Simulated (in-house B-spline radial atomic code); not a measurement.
# Cf¹⁰⁺: binding energies from hole states, part 2 of 2

How tightly is each shell of Cf¹⁰⁺ bound, and how much do the other electrons relax when one leaves?

Calculated with an in-house B-spline radial atomic code; Dirac-Coulomb Hartree-Fock. How tightly is each shell of Cf¹⁰⁺ bound, and how much do the other electrons relax when one leaves? The steps go on from the part before.

### 8 The 3p3/2 hole

Input settings:

```ini
Z = 98
electrons = 87.0
configuration = 1s2 2s2 2p6 3s2 3p-2 3p+3 3d10 4s2 4p6 4d10 4f14 5s2 5p6 5d10 5f6 6s2 6p2
hamiltonian = dirac
method = hf
spin_polarised = False
nucleus = fermi
rms_radius = 5.843482606682491
mass_number = 251
atomic_mass = 251.079587171
speed_of_light = 137.035999084
```

From the record:

```text
{
  "status": "converged",
  "scf [iteration, energy, orbital gradient]": [
    [1, -32794.2835666, 2.15],
    [2, -32827.5756128, 0.853],
    [3, -32837.2876399, 0.219],
    [4, -32837.9401149, 0.0792],
    [5, -32837.9911858, 0.0273],
    [6, -32838.0000333, 0.0091],
    [7, -32838.000706, 0.00041],
    [8, -32838.0007068, 5.09e-05],
    [9, -32838.0007068, 1.6e-06],
    [10, -32838.0007068, 2.48e-07]
  ],
  "energy [hartree]": {"total": -32838.0007068, "kinetic": 41699.2060945, "nuclear": -85493.1038733, "coulomb": 11459.4284075, "exact_exchange": -503.531335514},
  "breit [hartree]": {"gaunt": 52.42289, "retardation": -5.447266, "frequency_dependence": -1.306206},
  "qed [hartree]": {"self_energy": 44.79512, "uehling": -12.39729, "wichmann_kroll": 0.706064},
  "recoil [hartree]": 0.0396651,
  "total_with_corrections [hartree]": -32759.1877338,
  "orbitals [hartree, bohr; first row names the columns]": [
    ["name", "occ", "eps", "<r>"],
    ["1s1/2", 2.0, -5009.1522, 0.0124],
    ["2s1/2", 2.0, -974.93471, 0.051123],
    ["2p1/2", 2.0, -942.01775, 0.04104],
    ["2p3/2", 4.0, -747.85325, 0.052115],
    ["3s1/2", 2.0, -260.83164, 0.1332],
    ["3p1/2", 2.0, -246.17861, 0.12469],
    ["3p3/2", 3.0, -200.19002, 0.14477],
    ["3d3/2", 4.0, -176.94423, 0.12402],
    ["3d5/2", 6.0, -167.79341, 0.12968],
    ["4s1/2", 2.0, -76.380888, 0.28676],
    ["4p1/2", 2.0, -69.4072, 0.28389],
    ["4p3/2", 4.0, -56.665204, 0.31989],
    ["4d3/2", 4.0, -45.68528, 0.31377],
    ["4d5/2", 6.0, -43.365217, 0.32447],
    ["4f5/2", 6.0, -28.844964, 0.30662],
    ["4f7/2", 8.0, -28.172894, 0.31193],
    ["5s1/2", 2.0, -23.313646, 0.58519],
    ["5p1/2", 2.0, -20.334581, 0.6033],
    ["5p3/2", 4.0, -17.039892, 0.67564],
    ["5d3/2", 4.0, -12.522899, 0.72902],
    ["5d5/2", 6.0, -12.003662, 0.7532],
    ["5f5/2", 2.5714, -7.0018125, 0.90648],
    ["5f7/2", 3.4286, -6.9126757, 0.92078],
    ["6s1/2", 2.0, -8.377205, 1.1734],
    ["6p1/2", 0.66667, -7.3881553, 1.2454],
    ["6p3/2", 1.3333, -6.5822527, 1.3816]
  ],
  "sum_r [bohr^k]": {"-1": 872.6254, "1": 35.62165, "2": 26.59099},
  "energy_minus_base [hartree]": 195.33793,
  "energy_minus_base_with_corrections [hartree]": 194.803032
}
```

Wall time 0.98 s (1 thread, shared host).

### 9 The 3d3/2 hole

Input settings:

```ini
Z = 98
electrons = 87.0
configuration = 1s2 2s2 2p6 3s2 3p6 3d-3 3d+6 4s2 4p6 4d10 4f14 5s2 5p6 5d10 5f6 6s2 6p2
hamiltonian = dirac
method = hf
spin_polarised = False
nucleus = fermi
rms_radius = 5.843482606682491
mass_number = 251
atomic_mass = 251.079587171
speed_of_light = 137.035999084
```

From the record:

```text
{
  "status": "converged",
  "scf [iteration, energy, orbital gradient]": [
    [1, -32817.832034, 2.21],
    [2, -32851.0567058, 0.858],
    [3, -32860.9498877, 0.219],
    [4, -32861.6079323, 0.0792],
    [5, -32861.6586027, 0.0273],
    [6, -32861.6676249, 0.00804],
    [7, -32861.6682183, 0.000404],
    [8, -32861.668219, 5.28e-05],
    [9, -32861.6682191, 1.53e-06],
    [10, -32861.6682191, 2.37e-07]
  ],
  "energy [hartree]": {"total": -32861.6682191, "kinetic": 41726.8487625, "nuclear": -85530.4027195, "coulomb": 11446.138723, "exact_exchange": -504.252985125},
  "breit [hartree]": {"gaunt": 52.57665, "retardation": -5.496862, "frequency_dependence": -1.37099},
  "qed [hartree]": {"self_energy": 44.90514, "uehling": -12.39834, "wichmann_kroll": 0.7062141},
  "recoil [hartree]": 0.03994649,
  "total_with_corrections [hartree]": -32782.7064659,
  "orbitals [hartree, bohr; first row names the columns]": [
    ["name", "occ", "eps", "<r>"],
    ["1s1/2", 2.0, -5009.0472, 0.012401],
    ["2s1/2", 2.0, -975.61929, 0.051124],
    ["2p1/2", 2.0, -942.32881, 0.041037],
    ["2p3/2", 4.0, -748.7225, 0.052078],
    ["3s1/2", 2.0, -261.55716, 0.13311],
    ["3p1/2", 2.0, -246.18016, 0.12464],
    ["3p3/2", 4.0, -200.46759, 0.14415],
    ["3d3/2", 3.0, -177.39189, 0.12453],
    ["3d5/2", 6.0, -168.5071, 0.1295],
    ["4s1/2", 2.0, -76.447234, 0.28657],
    ["4p1/2", 2.0, -69.424271, 0.28378],
    ["4p3/2", 4.0, -56.757535, 0.31997],
    ["4d3/2", 4.0, -45.66656, 0.3132],
    ["4d5/2", 6.0, -43.433591, 0.32407],
    ["4f5/2", 6.0, -28.77107, 0.30694],
    ["4f7/2", 8.0, -28.223309, 0.31134],
    ["5s1/2", 2.0, -23.325202, 0.58494],
    ["5p1/2", 2.0, -20.335572, 0.60318],
    ["5p3/2", 4.0, -17.057924, 0.67514],
    ["5d3/2", 4.0, -12.517948, 0.72905],
    ["5d5/2", 6.0, -12.015986, 0.75252],
    ["5f5/2", 2.5714, -6.9906874, 0.9077],
    ["5f7/2", 3.4286, -6.9184353, 0.91978],
    ["6s1/2", 2.0, -8.3797424, 1.173],
    ["6p1/2", 0.66667, -7.3886994, 1.2453],
    ["6p3/2", 1.3333, -6.5865585, 1.3808]
  ],
  "sum_r [bohr^k]": {"-1": 873.006, "1": 35.62339, "2": 26.57477},
  "energy_minus_base [hartree]": 171.670418,
  "energy_minus_base_with_corrections [hartree]": 171.2843
}
```

Run time: 0.99 s. Hardware: 1 thread, shared host.

### 10 What the holes cost

This closing draws on all 2 parts.

| hole | ΔSCF (eV) | with Breit, QED, recoil (eV) | −ε of the parent (eV) | −ε less ΔSCF (eV) |
| --- | --- | --- | --- | --- |
| 1s | 136031.8 | 135110.1 | 136138.7 | 106.94 |
| 2s | 26326.9 | 26194.2 | 26389.3 | 62.46 |
| 2p1/2 | 25416.3 | 25282.4 | 25485.1 | 68.81 |
| 2p3/2 | 20152.5 | 20080.3 | 20213.8 | 61.33 |
| 3s | 6972.09 | 6943.36 | 7006.25 | 34.16 |
| 3p1/2 | 6557.31 | 6529.11 | 6593.27 | 35.96 |
| 3p3/2 | 5315.42 | 5300.86 | 5347.26 | 31.85 |
| 3d3/2 | 4671.39 | 4660.88 | 4707.20 | 35.81 |

Koopmans' values overshoot, as they freeze the orbitals; relaxation lowers the cost by 106.9 eV for 1s and 35.81 eV for 3d3/2. The spin-orbit splitting of the 2p hole is 5202.13 eV with those corrections. Two partly filled shells share a symmetry and can mix in the average, which may lower the energy, in these hole states: 2p1/2; 2p3/2; 3p1/2; 3p3/2. Values are for the free ion, measured from the vacuum level.
